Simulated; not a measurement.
**SiO2: lattice vibrations and screening**

This session takes SiO2 and sets out to relax to small forces and stress, get the zone-centre modes and read the electric field gradients at the nuclei.

Computed with an electronic-structure code (DFT LDA, scalar-relativistic, plane waves, PAW, unless a step's input says otherwise).

1 further run of the same task is left out (set aside as unsound or not needed).

### 1 The structure to begin with

Symmetry: Imma, No. 74, orthorhombic system. The conventional cell has a = 5.230 Å, b = 9.476 Å, c = 8.873 Å, α = 90.00°, β = 90.00°, γ = 90.00°. Around Si (site symmetry m) lie 4 O at 1.59 to 1.61 Å. O (site symmetry mm2) has 2 Si at 1.61 Å in its first shell of neighbours. O (site symmetry 2) is surrounded by 2 Si at 1.60 Å. O (site symmetry 2/m) has 2 Si at 1.59 Å in its first shell of neighbours.

As a file:

```xyz
12
Lattice="-2.6151 4.7379 4.4367 2.6151 -4.7379 4.4367 2.6151 4.7379 -4.4367" Properties=species:S:1:pos:R:3 pbc="T T T"
Si    0.0000    0.7908    7.4900
Si    0.0000    5.5287    1.3833
Si    2.6151    3.9471   -3.0533
Si    2.6151   -0.7908    3.0533
O     2.6151   -2.3689    3.3527
O     0.0000    7.1068    1.0840
O     1.3075    5.1197    2.2183
O     1.3075    4.3561   -2.2183
O     1.3075   -0.3818    2.2183
O    -1.3075    5.1197    2.2183
O     0.0000    0.0000    0.0000
O     0.0000    4.7379    0.0000
```

It goes back to an entry of the Materials Project, which need not be the stable form.

This cell was relaxed beforehand with the same method: volume 18.32 Å³/atom, gap on the mesh 5.43 eV.

### 2 A stricter relaxation

The response runs start from a cell at rest, found with their own mesh and filling of the bands.

File input.yaml:

```yaml
crystal:
  lattice:
    - [-2.6150633912, 4.7378719358, 4.4366928695]
    - [2.6150633912, -4.7378719358, 4.4366928695]
    - [2.6150633912, 4.7378719358, -4.4366928695]
  atoms:
    - { symbol: Si, position: [0.9275554188, 0.8441015127, 0.0834539061] }
    - { symbol: Si, position: [0.7393523933, 0.1558984873, 0.5834539061] }
    - { symbol: Si, position: [0.0724445812, 0.1558984873, 0.9165460939] }
    - { symbol: Si, position: [0.2606476067, 0.8441015127, 0.4165460939] }
    - { symbol: O, position: [0.1278352983, 0.8778352983, 0.25] }
    - { symbol: O, position: [0.8721647017, 0.1221647017, 0.75] }
    - { symbol: O, position: [0.790292474, 0.5, 0.790292474] }
    - { symbol: O, position: [0.209707526, 0.0, 0.709707526] }
    - { symbol: O, position: [0.209707526, 0.5, 0.209707526] }
    - { symbol: O, position: [0.790292474, 0.0, 0.290292474] }
    - { symbol: O, position: [0.0, 0.0, 0.0] }
    - { symbol: O, position: [0.5, 0.0, 0.5] }
basis:
  ecutwfc: 420
kpoints:
  mp_grid: { grid: [6, 6, 6] }
hamiltonian:
  xc: lda
scf:
  occupations: { method: fixed }
output:
  forces: true
  stress: true
  eigenvalues: true
relax:
  adjacent_minimum: "off"
  f_tol: 0.001
  max_steps: 60
  cell: { stress_tol: 0.01 }
```

On the command line:

```bash
> dft run input.yaml --threads 4 --pin off --max-ram 12288MiB --backend cpu --events-out ev --progress --plain --runs-dir out
```

Log:

```text
Warning: RAYON_NUM_THREADS=4 ignored (pool sized by the plan → 4); use --threads N
Engine: dft, x86_64-unknown-linux-gnu
Pseudopotentials: kind: paw
Pseudopotential: Si, paw, valence charge 4, recommended cutoff 420 eV (normal), Si.paw
Pseudopotential: O, paw, valence charge 6, recommended cutoff 420 eV (normal), O.paw
Functional definition: SPW92
  exchange = slater_x
  correlation = pw_c
Crystal: 12 atoms, lattice volume = 219.880 Å³
Basis set: ecut = 420 eV, 4281 PW (Γ)
Bands: 44, of which v1, the nominal top of the filled ones, is band 32 counted from 1 (31 counted from 0)
Symmetry: 8 space group operations
Space group: Imma (ITA 74), of the structure as read, at distance tolerance 6.0e-5 Å
k-points: 46 of 216
Non-local potential: Si, projectors of the file, l = 0: 2, l = 1: 2, l = 2: 2
Non-local potential: O, projectors of the file, l = 0: 2, l = 1: 2, l = 2: 1
PAW form: soft (Blöchl's): semilocal exchange-correlation on the pseudo side does not see the compensation charge
PAW frozen core: Si, regenerated for the run's functional, and the local potential with it (the file was generated under x = pbe(κ = 0.804, μ = 0.2195149727645171), c = pbe(β = 0.06672455060314922))
PAW frozen core: O, regenerated for the run's functional, and the local potential with it (the file was generated under x = pbe(κ = 0.804, μ = 0.2195149727645171), c = pbe(β = 0.06672455060314922))
PAW one-centre angular grid: Si, 110 points (default); XC on 64 Gauss nodes
PAW one-centre angular grid: O, 110 points (default); XC on 64 Gauss nodes
Initial density: superposition of atomic densities (neutral atoms: chi_scale 0, normalization atom), corrected by the library's trained network
Initial wavefunctions: pseudopotential atomic-orbital guess
Functional: x = slater, c = lda
SCF iter   1: F=—  HF=-6890.649452 eV  |F-HF|=—  |Δ(HF+E_count)|=         —  Δρ=1.14e-2  dr2=2.52e-1  ethr=1.77e-3  ⟨swp⟩=4.7  Hψ=8659  notcnv=0  defer=425
preconditioner: auto → Resta (q_TF=auto, 2.221 Å⁻¹)  ε∞=2.5  [insulator: Δε(μ)=5.266 eV  Ē_g=16.206 eV  n_scr=40 (ndim 8)  ℏωp=20.0 eV  f_vac=0.373  ε∞_Penn≈2.5  vacuum switching on, ρ_ref=1.9e-2 e/Å³]
SCF iter   2: F=—  HF=-6890.579039 eV  |F-HF|=—  |Δ(HF+E_count)|=   7.04e-2  Δρ=3.16e-3  dr2=7.02e-3  ethr=3.94e-4  ⟨swp⟩=2.0  Hψ=3600  notcnv=0  defer=455
SCF iter   3: F=—  HF=-6890.577088 eV  |F-HF|=—  |Δ(HF+E_count)|=   1.95e-3  Δρ=1.30e-3  dr2=2.01e-3  ethr=1.10e-5  ⟨swp⟩=2.4  Hψ=2963  notcnv=0  defer=459
SCF iter   4: F=—  HF=-6890.576523 eV  |F-HF|=—  |Δ(HF+E_count)|=   5.65e-4  Δρ=4.11e-4  dr2=2.40e-4  ethr=3.14e-6  ⟨swp⟩=2.9  Hψ=2840  notcnv=0  defer=459
SCF iter   5: F=—  HF=-6890.576459 eV  |F-HF|=—  |Δ(HF+E_count)|=   6.43e-5  Δρ=7.78e-5  dr2=1.34e-5  ethr=3.74e-7  ⟨swp⟩=2.0  Hψ=2714  notcnv=0  defer=444
SCF iter   6: F=—  HF=-6890.576477 eV  |F-HF|=—  |Δ(HF+E_count)|=   1.79e-5  Δρ=1.15e-5  dr2=2.94e-7  ethr=2.10e-8  ⟨swp⟩=2.0  Hψ=2873  notcnv=0  defer=347
SCF iter   7: F=-6890.576477 eV  HF=-6890.576477 eV  |F-HF|=1.79e-8  |Δ(HF+E_count)|=   1.58e-7  Δρ=4.18e-6  dr2=2.80e-8  ethr=1.56e-10  ⟨swp⟩=16.3  Hψ=13075  notcnv=0
SCF 1 converged in 7 iterations: F = -6890.576477 eV  dr2 = 2.80e-8
relax step   1: F+E_penalty+E_count = -6890.57647672 eV  Δ(F+E_penalty+E_count) = +0.000e0 eV  max|allowed force component| = 4.925e-3 eV/Å  Δτ_max = 0.0000 Å  P = -0.023 GPa  Ω = 219.880 Å³  (7 SCF iters, dr2 threshold 1.00e-7 eV, accepted)
Crystal: 12 atoms, lattice volume = 219.850 Å³
Initial density: handed on by an earlier stage of this run
Initial wavefunctions: those handed on with the density
iter 1 solved again at ethr=4.29e-9 eV; its pass at ethr=3.10e-3 eV (dr2=2.74e-6 eV) is discarded
SCF iter   1: F=—  HF=-6890.576591 eV  |F-HF|=—  |Δ(HF+E_count)|=         —  Δρ=4.23e-5  dr2=2.66e-6  ethr=4.29e-9  ⟨swp⟩=2.9  Hψ=7470  notcnv=0  defer=159
preconditioner: auto → Resta (q_TF=auto, 2.221 Å⁻¹)  ε∞=2.5  [insulator: Δε(μ)=5.428 eV  Ē_g=16.310 eV  n_scr=40 (ndim 8)  ℏωp=20.0 eV  f_vac=0.367  ε∞_Penn≈2.5  vacuum switching on, ρ_ref=1.9e-2 e/Å³]
SCF iter   2: F=—  HF=-6890.576590 eV  |F-HF|=—  |Δ(HF+E_count)|=   7.08e-7  Δρ=2.03e-5  dr2=4.58e-7  ethr=4.16e-9  ⟨swp⟩=2.0  Hψ=2730  notcnv=0  defer=159
SCF iter   3: F=—  HF=-6890.576590 eV  |F-HF|=—  |Δ(HF+E_count)|=   9.11e-8  Δρ=6.83e-6  dr2=6.47e-8  ethr=7.16e-10  ⟨swp⟩=2.5  Hψ=3278  notcnv=0  defer=159
SCF iter   4: F=-6890.576590 eV  HF=-6890.576590 eV  |F-HF|=1.65e-10  |Δ(HF+E_count)|=   1.10e-8  Δρ=1.16e-6  dr2=2.12e-9  ethr=8.68e-12  ⟨swp⟩=7.8  Hψ=11770  notcnv=0
SCF 2 converged in 4 iterations: F = -6890.576590 eV  dr2 = 2.12e-9
relax step   2: F+E_penalty+E_count = -6890.57658997 eV  Δ(F+E_penalty+E_count) = -1.133e-4 eV  max|allowed force component| = 3.183e-3 eV/Å  Δτ_max = 0.0003 Å  P = -0.012 GPa  Ω = 219.850 Å³  energy of the carried Pulay correction = +1.057e-4 eV  (4 SCF iters, dr2 threshold 5.56e-9 eV, accepted)
Crystal: 12 atoms, lattice volume = 219.794 Å³
iter 1 solved again at ethr=2.61e-8 eV; its pass at ethr=3.10e-3 eV (dr2=1.67e-5 eV) is discarded
SCF iter   1: F=—  HF=-6890.576788 eV  |F-HF|=—  |Δ(HF+E_count)|=         —  Δρ=1.09e-4  dr2=1.68e-5  ethr=2.61e-8  ⟨swp⟩=2.9  Hψ=7542  notcnv=0  defer=251
preconditioner: auto → Resta (q_TF=auto, 2.221 Å⁻¹)  ε∞=2.5  [insulator: Δε(μ)=5.428 eV  Ē_g=16.311 eV  n_scr=40 (ndim 8)  ℏωp=20.0 eV  f_vac=0.367  ε∞_Penn≈2.5  vacuum switching on, ρ_ref=1.9e-2 e/Å³]
SCF iter   2: F=—  HF=-6890.576782 eV  |F-HF|=—  |Δ(HF+E_count)|=   6.44e-6  Δρ=5.48e-5  dr2=3.37e-6  ethr=2.61e-8  ⟨swp⟩=2.5  Hψ=3052  notcnv=0  defer=249
SCF iter   3: F=—  HF=-6890.576800 eV  |F-HF|=—  |Δ(HF+E_count)|=   1.78e-5  Δρ=1.78e-5  dr2=4.54e-7  ethr=5.26e-9  ⟨swp⟩=2.3  Hψ=2874  notcnv=0  defer=249
SCF iter   4: F=—  HF=-6890.576799 eV  |F-HF|=—  |Δ(HF+E_count)|=   1.00e-7  Δρ=3.30e-6  dr2=1.65e-8  ethr=7.10e-10  ⟨swp⟩=2.0  Hψ=3090  notcnv=0  defer=249
SCF iter   5: F=—  HF=-6890.576799 eV  |F-HF|=—  |Δ(HF+E_count)|=   1.25e-9  Δρ=1.01e-6  dr2=1.62e-9  ethr=2.58e-11  ⟨swp⟩=2.0  Hψ=3103  notcnv=0  defer=249
SCF iter   6: F=-6890.576799 eV  HF=-6890.576799 eV  |F-HF|=4.09e-11  |Δ(HF+E_count)|=  2.36e-10  Δρ=3.40e-7  dr2=1.70e-10  ethr=2.39e-12  ⟨swp⟩=10.3  Hψ=10810  notcnv=0
SCF 3 converged in 6 iterations: F = -6890.576799 eV  dr2 = 1.70e-10
relax step   3: F+E_penalty+E_count = -6890.57679946 eV  Δ(F+E_penalty+E_count) = -2.095e-4 eV  max|allowed force component| = 2.919e-3 eV/Å  Δτ_max = 0.0010 Å  P = +0.003 GPa  Ω = 219.794 Å³  energy of the carried Pulay correction = +3.074e-4 eV  (6 SCF iters, dr2 threshold 1.53e-9 eV, accepted)
[... from here on, the SCF cycles and remarks between the steps are left out ...]
relax step   4: F+E_penalty+E_count = -6890.57708479 eV  Δ(F+E_penalty+E_count) = -2.853e-4 eV  max|allowed force component| = 2.494e-3 eV/Å  Δτ_max = 0.0032 Å  P = -0.001 GPa  Ω = 219.720 Å³  energy of the carried Pulay correction = +5.741e-4 eV  (7 SCF iters, dr2 threshold 5.32e-10 eV, accepted)
relax step   5: F+E_penalty+E_count = -6890.57732527 eV  Δ(F+E_penalty+E_count) = -2.405e-4 eV  max|allowed force component| = 8.571e-4 eV/Å  Δτ_max = 0.0032 Å  P = +0.000 GPa  Ω = 219.656 Å³  energy of the carried Pulay correction = +8.064e-4 eV  (7 SCF iters, dr2 threshold 3.89e-10 eV, accepted)
relax step   6: F+E_penalty+E_count = -6890.57743727 eV  Δ(F+E_penalty+E_count) = -1.120e-4 eV  max|allowed force component| = 1.589e-3 eV/Å  Δτ_max = 0.0014 Å  P = -0.002 GPa  Ω = 219.625 Å³  energy of the carried Pulay correction = +9.178e-4 eV  (8 SCF iters, accepted)
relax step   7: F+E_penalty+E_count = -6890.57744171 eV  Δ(F+E_penalty+E_count) = -4.442e-6 eV  max|allowed force component| = 1.395e-3 eV/Å  Δτ_max = 0.0001 Å  P = +0.001 GPa  Ω = 219.624 Å³  energy of the carried Pulay correction = +9.221e-4 eV  (5 SCF iters, dr2 threshold 1.58e-10 eV, accepted)
relax step   8: F+E_penalty+E_count = -6890.57743624 eV  Δ(F+E_penalty+E_count) = +5.472e-6 eV  max|allowed force component| = 2.872e-5 eV/Å  Δτ_max = 0.0000 Å  P = -0.000 GPa  Ω = 219.625 Å³  energy of the carried Pulay correction = +9.165e-4 eV  (4 SCF iters, dr2 threshold 1.22e-10 eV, accepted)
relax step   9: F+E_penalty+E_count = -6890.57643634 eV  Δ(F+E_penalty+E_count) = +9.999e-4 eV  max|allowed force component| = 5.731e-5 eV/Å  Δτ_max = 0.0000 Å  P = -0.007 GPa  Ω = 219.625 Å³  stress off target by 1.67e-2 GPa  SCF on the basis re-selected at this cell (its energy is not comparable with the rows above)  (5 SCF iters)
relax step  10: F+E_penalty+E_count = -6890.57674249 eV  Δ(F+E_penalty+E_count) = -3.062e-4 eV  max|allowed force component| = 3.458e-4 eV/Å  Δτ_max = 0.0025 Å  P = -0.001 GPa  Ω = 219.543 Å³  energy of the carried Pulay correction = +2.956e-4 eV  (7 SCF iters, dr2 threshold 6.99e-10 eV, accepted)
relax step  11: F+E_penalty+E_count = -6890.57698187 eV  Δ(F+E_penalty+E_count) = -2.394e-4 eV  max|allowed force component| = 7.961e-4 eV/Å  Δτ_max = 0.0027 Å  P = -0.004 GPa  Ω = 219.477 Å³  energy of the carried Pulay correction = +5.327e-4 eV  (8 SCF iters, accepted)
relax step  12: F+E_penalty+E_count = -6890.57659828 eV  Δ(F+E_penalty+E_count) = +3.836e-4 eV  max|allowed force component| = 8.120e-4 eV/Å  Δτ_max = 0.0000 Å  P = -0.006 GPa  Ω = 219.477 Å³  stress off target by 1.69e-2 GPa  SCF on the basis re-selected at this cell (its energy is not comparable with the rows above)  (5 SCF iters)
relax step  13: F+E_penalty+E_count = -6890.57692286 eV  Δ(F+E_penalty+E_count) = -3.246e-4 eV  max|allowed force component| = 1.653e-3 eV/Å  Δτ_max = 0.0025 Å  P = +0.005 GPa  Ω = 219.388 Å³  energy of the carried Pulay correction = +3.215e-4 eV  (7 SCF iters, dr2 threshold 7.17e-10 eV, accepted)
relax step  14: F+E_penalty+E_count = -6890.57689370 eV  Δ(F+E_penalty+E_count) = +2.916e-5 eV  max|allowed force component| = 6.322e-4 eV/Å  Δτ_max = 0.0001 Å  P = +0.000 GPa  Ω = 219.396 Å³  energy of the carried Pulay correction = +2.917e-4 eV  (4 SCF iters, dr2 threshold 6.18e-10 eV, accepted)
iter 1 solved again at ethr=4.31e-8 eV; its pass at ethr=3.10e-3 eV (dr2=2.76e-5 eV) is discarded
SCF iter   1: F=—  HF=-6890.576549 eV  |F-HF|=—  |Δ(HF+E_count)|=         —  Δρ=8.37e-6  dr2=1.49e-8  ethr=4.31e-8  ⟨swp⟩=4.0  Hψ=14405  notcnv=0  defer=460
preconditioner: auto → Resta (q_TF=auto, 2.222 Å⁻¹)  ε∞=2.5  [insulator: Δε(μ)=5.425 eV  Ē_g=16.335 eV  n_scr=40 (ndim 8)  ℏωp=20.1 eV  f_vac=0.366  ε∞_Penn≈2.5  vacuum switching on, ρ_ref=1.9e-2 e/Å³]
SCF iter   2: F=—  HF=-6890.576570 eV  |F-HF|=—  |Δ(HF+E_count)|=   2.12e-5  Δρ=4.10e-6  dr2=3.39e-9  ethr=2.32e-11  ⟨swp⟩=3.1  Hψ=4221  notcnv=0  defer=454
SCF iter   3: F=—  HF=-6890.576570 eV  |F-HF|=—  |Δ(HF+E_count)|=   1.31e-7  Δρ=1.06e-6  dr2=4.76e-10  ethr=5.29e-12  ⟨swp⟩=2.7  Hψ=3137  notcnv=0  defer=454
SCF iter   4: F=—  HF=-6890.576570 eV  |F-HF|=—  |Δ(HF+E_count)|=   6.66e-9  Δρ=7.83e-8  dr2=8.28e-12  ethr=1.00e-12  ⟨swp⟩=2.0  Hψ=2902  notcnv=0  defer=454
SCF iter   5: F=-6890.576570 eV  HF=-6890.576570 eV  |F-HF|=5.46e-12  |Δ(HF+E_count)|=  3.64e-12  Δρ=3.32e-8  dr2=1.59e-12  ethr=1.00e-12  ⟨swp⟩=17.2  Hψ=14044  notcnv=0
SCF 15 converged in 5 iterations: F = -6890.576570 eV  dr2 = 1.59e-12
relax step  15: F+E_penalty+E_count = -6890.57657021 eV  Δ(F+E_penalty+E_count) = +3.235e-4 eV  max|allowed force component| = 6.664e-4 eV/Å  Δτ_max = 0.0000 Å  P = -0.000 GPa  Ω = 219.396 Å³  stress off target by 6.87e-3 GPa  SCF on the basis re-selected at this cell (its energy is not comparable with the rows above)  (5 SCF iters)
basis re-selected at this cell: Δ(F+E_penalty+E_count) = +3.235e-4 eV, ΔP = -0.001 GPa vs the last step (what re-selecting the basis moved, of the pressure what is left beyond the Pulay correction that the steps carried, after the strain that the cell walked since its last selection, with what the two solves' SCF thresholds leave and, on support functions, any second-order correction that the steps lacked; it is no measure of the basis error at this ecutwfc). This SCF's stress stands 6.87e-3 GPa from its target on what of the cell is left free (relax.cell.stress_tol is 1.00e-2 GPa) and its largest allowed force component is 6.66e-4 eV/Å (relax.f_tol is 1.00e-3 eV/Å): within both
SCF converged after 5 iterations
Free energy (F): -6890.576570 eV
Harris-Foulkes:  -6890.576570 eV  (|F-HF|=5.46e-12)
Internal energy: -6890.576570 eV  (E = F + TS)
E sigma→0 (E₀):  -6890.576570 eV
Fermi energy:    -0.722406 eV
--- Per-component energies (eV) ---
  E_band       = -496.891087
  E_kinetic    = 1604.479227
  E_local      = -6032.061102  (includes V_loc(G=0)·N_el)
  E_nonlocal   = 502.571947
  E_hartree    = 2343.242019
  E_xc         = -802.517323
  E_vxc        = -939.082295  (∫ρ·V_xc dr)
  E_paw        = -3133.352018  (= ΣΔE_a)
  E_vpaw       = -319.304349  (= ΣTr[D̂ρ^β])
  E_aug_tail   = 0.021400  (compensation charges beyond the density's cutoff)
  E_ewald      = -1374.073415
  E_core_change = 1.112695  (= ΣΔE_core)
  E_smearing   = -0.000000  (= −TS)
  E_closure    = -0.000000  (closes the sum)
  Σ components = -6890.576570   (vs F -6890.576570, Δ=0.00e0)
--- Forces (eV/Å), atoms counted from 1 ---
  atom   1  Si     0.00000000     0.00066636     0.00049268
  atom   2  Si     0.00000000     0.00066636    -0.00049268
  atom   3  Si     0.00000000    -0.00066636    -0.00049268
  atom   4  Si     0.00000000    -0.00066636     0.00049268
  atom   5  O      0.00000000     0.00000000    -0.00016301
  atom   6  O      0.00000000     0.00000000     0.00016301
  atom   7  O      0.00000000    -0.00014937    -0.00000000
  atom   8  O      0.00000000     0.00014937     0.00000000
  atom   9  O     -0.00000000     0.00014937     0.00000000
  atom  10  O      0.00000000    -0.00014937    -0.00000000
  atom  11  O      0.00000000     0.00000000     0.00000000
  atom  12  O      0.00000000     0.00000000     0.00000000
  max |Σ_I F_I| component: 5.15e-19 eV/Å
--- Stress (GPa, compression-positive) ---
        0.004382       0.000000       0.000000
        0.000000      -0.006872       0.000000
        0.000000       0.000000       0.001107
  P = ⅓ Tr σ = -0.0005 GPa (-0.005 kbar)
--- Band table (eV; the first three rows and the last of 46) ---
  k-point 0: bands = ["-20.0600", "-19.1123", "-18.6015", "-18.5464", "-17.9712", "-17.9143", "-17.9026", "-17.8889", "-9.7280", "-9.2880", "-8.7240", "-6.6000", "-6.4861", "-6.4246", "-6.4169", "-5.8617", "-4.2344", "-4.0387", "-3.4178", "-3.3817", "-2.8929", "-2.8838", "-2.8531", "-2.8311", "-2.2611", "-2.1964", "-2.1885", "-2.0310", "-1.7581", "-1.4662", "-1.1789", "-0.7224", "4.7024", "7.6457", "7.9735", "8.1495", "8.3608", "8.3843", "8.7295", "9.1062", "9.1139", "9.4587", "9.5417", "9.9063"]
  k-point 1: bands = ["-19.9911", "-19.0656", "-18.8066", "-18.5051", "-17.9633", "-17.9105", "-17.9027", "-17.8916", "-9.7176", "-8.9929", "-8.7901", "-6.6019", "-6.5540", "-6.4639", "-6.3873", "-5.8465", "-4.2211", "-4.0784", "-3.5367", "-3.3190", "-2.9978", "-2.8834", "-2.8669", "-2.7381", "-2.3757", "-2.2466", "-2.2210", "-1.8748", "-1.7804", "-1.6519", "-1.1073", "-0.8854", "5.0155", "7.6363", "8.0671", "8.1581", "8.4589", "8.7580", "8.8335", "8.9768", "9.2327", "9.4037", "9.4999", "10.1169"]
  k-point 2: bands = ["-19.7930", "-19.1400", "-18.9365", "-18.5904", "-17.9436", "-17.9157", "-17.8978", "-17.8975", "-9.5549", "-8.9844", "-8.3493", "-6.9875", "-6.4863", "-6.4839", "-6.2654", "-5.8879", "-4.2166", "-4.1799", "-3.5945", "-3.3150", "-3.1954", "-2.9582", "-2.7959", "-2.5723", "-2.4843", "-2.3435", "-2.1932", "-2.0791", "-1.9714", "-1.4303", "-1.2535", "-1.0570", "5.8384", "7.6301", "8.1427", "8.2028", "8.3851", "8.5068", "9.0269", "9.1906", "9.5990", "9.7032", "9.8226", "9.8273"]
  k-point 45: bands = ["-19.6650", "-19.5948", "-19.1134", "-17.9345", "-17.9267", "-17.9017", "-17.8942", "-17.8904", "-10.7423", "-8.4833", "-7.5785", "-7.5299", "-6.7516", "-6.2504", "-6.0750", "-6.0341", "-4.0774", "-4.0352", "-3.6969", "-3.5881", "-3.1066", "-2.9140", "-2.8186", "-2.6920", "-2.5429", "-2.5009", "-2.3659", "-2.0882", "-1.3189", "-0.9824", "-0.9725", "-0.7401", "6.6348", "6.7420", "6.9722", "7.1214", "7.9172", "8.1662", "8.2664", "9.4404", "9.4435", "9.4853", "10.2186", "10.2451"]
--- Relaxed structure (12 steps of the walk, 12 accepted, 3 SCFs on fresh bases) ---
  F+E_penalty+E_count = -6890.57657021 eV   max|allowed force component| = 6.664e-4 eV/Å   (the final SCF, on the basis selected at the relaxed cell)
  cell:  # Å, volume = 219.3964 Å³
    - [-2.615172731644961, 4.72117276825816, 4.442415141913507]
    - [2.615172731644961, -4.72117276825816, 4.442415141913507]
    - [2.615172731644961, 4.72117276825816, -4.442415141913507]
  atoms:
    - { symbol: Si, position: [0.926338588751324, 0.8436673120867634, 0.08267127666456071] }
    - { symbol: Si, position: [0.7390039645777974, 0.15633268791323665, 0.5826712766645608] }
    - { symbol: Si, position: [0.07366141124867587, 0.15633268791323657, 0.917328723335439] }
    - { symbol: Si, position: [0.26099603542220273, 0.8436673120867634, 0.41732872333543924] }
    - { symbol: O, position: [0.12601315960671897, 0.8760131596067189, 0.25] }
    - { symbol: O, position: [0.8739868403932809, 0.1239868403932811, 0.7499999999999998] }
    - { symbol: O, position: [0.7887281965217656, 0.5, 0.7887281965217655] }
    - { symbol: O, position: [0.21127180347823446, -2.7755575615628914e-17, 0.7112718034782344] }
    - { symbol: O, position: [0.21127180347823454, 0.49999999999999994, 0.21127180347823454] }
    - { symbol: O, position: [0.7887281965217655, -2.7755575615628914e-17, 0.2887281965217655] }
    - { symbol: O, position: [-6.931153040820391e-21, -2.1637077476202805e-21, -4.7674452932001365e-21] }
    - { symbol: O, position: [0.49999999999999994, -2.1637077476199656e-21, 0.49999999999999994] }
```

Run time: 4 min. Hardware: 4 threads of Intel Xeon at 2.50GHz (Skylake/Cascade Lake), shared host; peak memory 0.8 GiB.

Step by step:

| step | E - E(step 1) (eV/cell) | largest force component (eV/Å) | pressure (GPa) | volume (Å³) |
| --- | --- | --- | --- | --- |
| 1 | 0.0000 | 0.0049 | -0.02 | 219.88 |
| 2 | -0.0001 | 0.0032 | -0.01 | 219.85 |
| 3 | -0.0003 | 0.0029 | 0.00 | 219.79 |
| 4 | -0.0006 | 0.0025 | 0.00 | 219.72 |
| 5 | -0.0008 | 0.0009 | 0.00 | 219.66 |
| 6 | -0.0010 | 0.0016 | 0.00 | 219.62 |
| 7 | -0.0010 | 0.0014 | 0.00 | 219.62 |
| 8 | -0.0010 | 0.0000 | 0.00 | 219.63 |
| 9 | 0.0000 | 0.0001 | -0.01 | 219.63 |
| 10 | -0.0003 | 0.0003 | 0.00 | 219.54 |
| 11 | -0.0005 | 0.0008 | 0.00 | 219.48 |
| 12 | -0.0001 | 0.0008 | -0.01 | 219.48 |
| 13 | -0.0004 | 0.0017 | 0.00 | 219.39 |
| 14 | -0.0004 | 0.0006 | 0.00 | 219.40 |
| 15 | -0.0001 | 0.0007 | 0.00 | 219.40 |

Step 1 is the start. Steps 9, 12, 15 each repeat the geometry before them on a plane-wave basis chosen anew, so the energy can jump there without any move.

Lengths and angles in the start's conventional setting:

|  | before | after | change |
| --- | --- | --- | --- |
| a (Å) | 5.230 | 5.230 | 0.0 % |
| b (Å) | 9.476 | 9.442 | -0.4 % |
| c (Å) | 8.873 | 8.885 | +0.1 % |
| volume (Å³/atom) | 18.32 | 18.28 | -0.2 % |
| shortest distance (Å) | 1.593 | 1.593 | 0.0 % |
| space group (0.01 Å) | Imma | Imma | same |

Forces and stress were held to the start's 8 operations: a distortion of lower symmetry was not tested.

(Continued in part 2 of 3.)
